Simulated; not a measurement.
# GeRh2: a trial structure relaxed

Aim: relax GeRh2 from this start, structure reported for this formula (Pnma, No. 62), and see where it ends.

Method: DFT PBE, scalar-relativistic, plane waves, PAW.

## (1) The structure to begin with

It takes space group Pnma (No. 62, orthorhombic). The conventional cell has a = 5.440 Å, b = 4.000 Å, c = 7.570 Å, α = 90.00°, β = 90.00°, γ = 90.00°. Around Ge (site symmetry m) lie 9 Rh at 2.46 to 2.83 Å. Rh (site symmetry m) is surrounded by 5 Ge at 2.52 to 2.83 Å and 8 Rh at 2.80 to 2.90 Å. Rh (site symmetry m) is surrounded by 5 Ge at 2.46 to 3.00 Å and 8 Rh at 2.80 to 2.90 Å.

As a file:

```
CELL_PARAMETERS angstrom
5.44000 0.00000 0.00000
0.00000 4.00000 0.00000
0.00000 0.00000 7.57000
ATOMIC_POSITIONS crystal
Ge 0.28700 0.75000 0.60500
Ge 0.71300 0.25000 0.39500
Ge 0.21300 0.25000 0.10500
Ge 0.78700 0.75000 0.89500
Rh 0.97100 0.75000 0.20700
Rh 0.02900 0.25000 0.79300
Rh 0.52900 0.25000 0.70700
Rh 0.47100 0.75000 0.29300
Rh 0.83700 0.75000 0.57100
Rh 0.16300 0.25000 0.42900
Rh 0.66300 0.25000 0.07100
Rh 0.33700 0.75000 0.92900
```

## (2) A first look at the start

Contents of input.yaml:

```yaml
crystal:
  lattice:
    - [5.44, 0.0, 0.0]
    - [0.0, 4.0, 0.0]
    - [0.0, 0.0, 7.57]
  atoms:
    - { symbol: Ge, position: [0.287, 0.75, 0.605] }
    - { symbol: Ge, position: [0.713, 0.25, 0.395] }
    - { symbol: Ge, position: [0.213, 0.25, 0.105] }
    - { symbol: Ge, position: [0.787, 0.75, 0.895] }
    - { symbol: Rh, position: [0.971, 0.75, 0.207] }
    - { symbol: Rh, position: [0.029, 0.25, 0.793] }
    - { symbol: Rh, position: [0.529, 0.25, 0.707] }
    - { symbol: Rh, position: [0.471, 0.75, 0.293] }
    - { symbol: Rh, position: [0.837, 0.75, 0.571] }
    - { symbol: Rh, position: [0.163, 0.25, 0.429] }
    - { symbol: Rh, position: [0.663, 0.25, 0.071] }
    - { symbol: Rh, position: [0.337, 0.75, 0.929] }
basis:
  ecutwfc: 420
kpoints:
  mp_grid: { grid: [4, 4, 4] }
hamiltonian:
  xc: pbe
scf:
  occupations: { method: gaussian, width: 0.1 }
  lower_state_search: "off"
output:
  forces: true
  stress: true
  eigenvalues: true
```

Run with:

```bash
> dft run input.yaml --threads 4 --pin off --max-ram 10240MiB --backend cpu --events-out ev --progress --plain --runs-dir out
```

The log of the run, cut to the lines that bear on the results:

```text
Warning: RAYON_NUM_THREADS=4 ignored (pool sized by the plan → 4); use --threads N
[...]
Pseudopotentials: kind: paw
Pseudopotential: Ge, paw, valence charge 14, recommended cutoff 420 eV (normal), Ge.paw
Pseudopotential: Rh, paw, valence charge 17, recommended cutoff 420 eV (normal), Rh.paw
Functional definition: PBE
[...]
Crystal: 12 atoms, lattice volume = 164.723 Å³
Basis set: ecut = 420 eV, 3195 PW (Γ), exchange–correlation on 80×54×108 points (8 copies of the dense FFT grid, shifted against one another)
Bands: 116, of which v1, the nominal top of the filled ones, is band 96 counted from 1 (95 counted from 0)
Symmetry: 8 space group operations
Space group: Pnma (ITA 62), of the structure as read, at distance tolerance 5.5e-5 Å
[...]
Entropy (-TS):   -0.060643 eV (-5.054 meV/atom)
Fermi energy:    20.234503 eV
[...]
--- Forces (eV/Å), atoms counted from 1 ---
  atom   1  Ge     0.10364328    -0.00000000    -0.17911107
  atom   2  Ge    -0.10364328     0.00000000     0.17911107
  atom   3  Ge    -0.10364328     0.00000000    -0.17911107
  atom   4  Ge     0.10364328    -0.00000000     0.17911107
  atom   5  Rh    -0.08905663     0.00000000    -0.13404014
  atom   6  Rh     0.08905663     0.00000000     0.13404014
  atom   7  Rh     0.08905663     0.00000000    -0.13404014
  atom   8  Rh    -0.08905663     0.00000000     0.13404014
[...]
--- Stress (GPa, compression-positive) ---
        8.247541       0.000000       0.000000
        0.000000       8.653417       0.000000
        0.000000       0.000000       8.970879
  P = ⅓ Tr σ = 8.6239 GPa (86.239 kbar)
--- Band table (eV; the first three rows and the last of 27) ---
[...]
```

It took 9.5 s on 4 threads of Intel Xeon Platinum 8488C (Sapphire Rapids), shared host; peak memory 0.93 GiB.

From the probe: pressure 8.6 GPa, largest force 0.26 eV/Å, gap on this mesh none (metal). Stress or forces are large, so a loose relaxation on a coarse mesh comes first.

[end of part 1 of 4]
